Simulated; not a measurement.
# B₂O₂: trial inputs and their diagnosis

3 inputs were typed for B₂O₂. Each is run as it stands; the log then has to tell whether the result can be used.

Computed with an electronic-structure code, Gaussian basis. Level: the settings change from run to run.

## 1. The molecule

An earlier PBE0-D4 in a triple-zeta def2 set relaxation fixed the geometry.

SMILES `O=BB=O`, 4 atoms, charge 0, spin multiplicity 1.

Atoms are counted from 1 here; the program's logs count them from 0.

Bond lengths: O1–B2 1.197 Å, B2–B3 1.640 Å, B3–O4 1.197 Å. Angles: O1–B2–B3 180.0°, B2–B3–O4 180.0°.

## 2. Input 1

Contents of in.yaml:

```yaml
crystal:
  periodic: [false, false, false]
  atoms:
    - {symbol: O, position_ang: [-0.794495, 0.492507, 1.849666]}
    - {symbol: B, position_ang: [-0.254175, 0.185253, 0.595852]}
    - {symbol: B, position_ang: [0.394640, -0.207301, -0.661481]}
    - {symbol: O, position_ang: [0.652110, -0.444971, -1.770595]}
basis:
  gaussian: {orbitals: def2-TZVP}
total_charge: 1
magnetization: {spin_polarized: true, initial_magnetization: 1}
hamiltonian: {xc: {name: r2SCAN0}, dispersion: d3bj}
accuracy: high
relax: {f_tol: 0.001, max_steps: 1}
output: {forces: true}
```

Command:

```
dft run in.yaml --threads 4 --pin off --events-out ev --progress --plain --max-ram 10444MiB
```

Output:

```text
Warning: the engine holds no damping parameters fitted to this dispersion correction and functional, so the run takes those fitted to r2scan0 beside the three-body term, which d3bj leaves out (hamiltonian.dispersion, under Limitations)
Functional definition: r2SCAN0
  name "r2SCAN0"
  cite "Bursch, Neugebauer, Ehlert & Grimme, J. Chem. Phys. 156, 134105 (2022) doi:10.1063/5.0086040"
  cite "Furness, Kaplan, Ning, Perdew & Sun, J. Phys. Chem. Lett. 11, 8208 (2020) doi:10.1021/acs.jpclett.0c02405"
  cite "Furness, Kaplan, Ning, Perdew & Sun, J. Phys. Chem. Lett. 11, 9248 (2020) doi:10.1021/acs.jpclett.0c03077"
  parent r2scan
  parameter a = 0.25
  parameter k0 = 0.174
  parameter k1 = 0.065
  parameter a1 = 4.9479
  exchange = (1 - a)*r2scan_x(k0 = k0, k1 = k1, a1 = a1) + a*exact_x
  correlation = r2scan_c
1963 factors; integrals over basis functions are off by at most 2.0e-9 eV
mean field evaluation 1: about -5418.8409 eV, gradient 6.3e1 eV
mean field evaluation 2: about -5250.9888 eV, gradient 1.5e2 eV
mean field evaluation 4: about -5431.0991 eV, gradient 2.1e1 eV
mean field evaluation 8: about -5432.8250 eV, gradient 8.0e-1 eV
mean field evaluation 16: about -5432.8319 eV, gradient 1.5e-2 eV
mean field evaluation 32: about -5432.8359 eV, gradient 1.1e-1 eV
mean field -5432.83585712 eV, -199.6530352406 hartree, gradient 2.3e-8 eV, S^2 0.776902; 4 other end points of the search recorded, 0 dependent functions left out
the calculation of the forces begins
reference -5432.83585859 eV, -199.6530352948 hartree; 13, 12 occupied and 111, 112 virtual orbitals, 1963 factors
relax step   1: F+E_penalty+E_count = -5432.85362999 eV  Δ(F+E_penalty+E_count) = +0.000e0 eV  max|allowed force component| = 9.168e0 eV/Å  Δτ_max = 0.0000 Å  (239 SCF iters, accepted)
Error: geometry relaxation did not converge after 1 steps: max|allowed force component| = 9.17e0 eV/Å (threshold 1.0e-3). Raise `relax.max_steps` over both its present limit and 1, loosen `relax.f_tol`, or start from a geometry closer to equilibrium. Where this run's directory can be resumed (`checkpoint.write`), a resume goes on for up to `relax.max_steps` more
```

Wall time 56 s (4 threads of Arm Neoverse V1, shared host); peak memory 0.59 GiB.

What is wrong: The run did not converge. The relaxation is allowed too few steps for its threshold. The start was also shaken off the relaxed geometry, so there is far to go. It also asks for charge 1 and multiplicity 2, another species or state than the molecule above. Cure: raise relax.max_steps, and set charge and spin to those of the species named.

## 3. Input 2

Contents of in.yaml:

```yaml
crystal:
  periodic: [false, false, false]
  atoms:
    - {symbol: O, position_ang: [-1.634839, 1.011521, 3.998731]}
    - {symbol: B, position_ang: [-0.664985, 0.411468, 1.626042]}
    - {symbol: B, position_ang: [0.664772, -0.411247, -1.626179]}
    - {symbol: O, position_ang: [1.635030, -1.011742, -3.998592]}
basis:
  gaussian: {orbitals: def2-TZVPD}
hamiltonian: {xc: {name: r2SCAN50}, dispersion: d3bj}
```

The command is unchanged.

Output, cut to the lines that bear on the results:

```text
Warning: the engine holds no damping parameters fitted to this dispersion correction and functional, so the run takes those fitted to r2scan50 beside the three-body term, which d3bj leaves out (hamiltonian.dispersion, under Limitations)
Functional definition: r2SCAN50
  name "r2SCAN50"
  cite "Bursch, Neugebauer, Ehlert & Grimme, J. Chem. Phys. 156, 134105 (2022) doi:10.1063/5.0086040"
  cite "Furness, Kaplan, Ning, Perdew & Sun, J. Phys. Chem. Lett. 11, 8208 (2020) doi:10.1021/acs.jpclett.0c02405"
  cite "Furness, Kaplan, Ning, Perdew & Sun, J. Phys. Chem. Lett. 11, 9248 (2020) doi:10.1021/acs.jpclett.0c03077"
  parent r2scan
[...]
828 factors; their error is unknown
[...]
mean field -5420.68708285 eV, -199.2065760209 hartree, gradient 6.9e-6 eV, S^2 0.000000; 6 other end points of the search recorded, 0 dependent functions left out
reference -5420.68709925 eV, -199.2065766239 hartree; 13, 13 occupied and 141, 141 virtual orbitals, 828 factors
Total energy: -5420.70750212 eV, -199.2073264155 hartree
```

Run time: 5.5 s. Hardware: 4 threads of Arm Neoverse V1, shared host; peak memory 0.29 GiB.

Diagnosis: It ended without an error, which proves nothing about the input. The geometry is stretched to more than twice its size. The shortest distance is 2.63 Å (O1–B2), against 1.20 Å in the relaxed molecule. Its energy is no property of the relaxed molecule. To mend it, use the relaxed coordinates.

## 4. Input 3

Contents of in.yaml:

```yaml
crystal:
  periodic: [false, false, false]
  atoms:
    - {symbol: O, position_ang: [-0.743108, 0.459782, 1.817605]}
    - {symbol: B, position_ang: [-0.302266, 0.187031, 0.739110]}
    - {symbol: B, position_ang: [0.302169, -0.186931, -0.739172]}
    - {symbol: O, position_ang: [0.743195, -0.459883, -1.817542]}
basis:
  gaussian: {orbitals: def2-TZVPD}
magnetization: {spin_polarized: true, initial_magnetization: 2}
hamiltonian: {xc: {name: HF}}
correlation: {method: mp2, frozen_orbitals: {O: 9}}
scf: {lower_state_search: off}
output: {forces: true}
```

Same command.

Output:

```text
Functional definition: HF
  name "HF"
  cite "Fock, Z. Phys. 61, 126 (1930) doi:10.1007/BF01340294"
  parent pbe
  exchange = exact_x
  correlation = 0
these checks for a lower state are left out or cut short: starts, cluster_reference, orbital_swaps, neighbouring_geometries, increment
Error: "frozen_orbitals" has no count for B
```

Wall time 0.05 s (4 threads of Arm Neoverse V1, shared host).

What is wrong: The program refused the input. Frozen orbitals are typed for one element alone, and the program wants a count for each. It also asks for charge 0 and multiplicity 3, another species or state than the molecule above. To mend it, leave frozen_orbitals out, or give every element a count that its core really has, and set charge and spin to those of the species named.

## 5. How the tries ended

```csv
input,level,ended,cause,time
1,r2SCAN0/def2-TZVP,not converged,the relaxation is allowed too few steps for its threshold,56 s
2,r2SCAN50/def2-TZVPD,converged,the geometry is stretched to more than twice its size,5.5 s
3,MP2/def2-TZVPD,refused,"frozen orbitals are typed for one element alone, and the program wants a count for each",0.05 s
```

**Reading.** 1 not converged, 1 converged, 1 refused. A refusal costs next to no computing time. The dangerous case is the input that converges on a wrong geometry, charge, spin, basis or grid: often only a look at the input shows it.
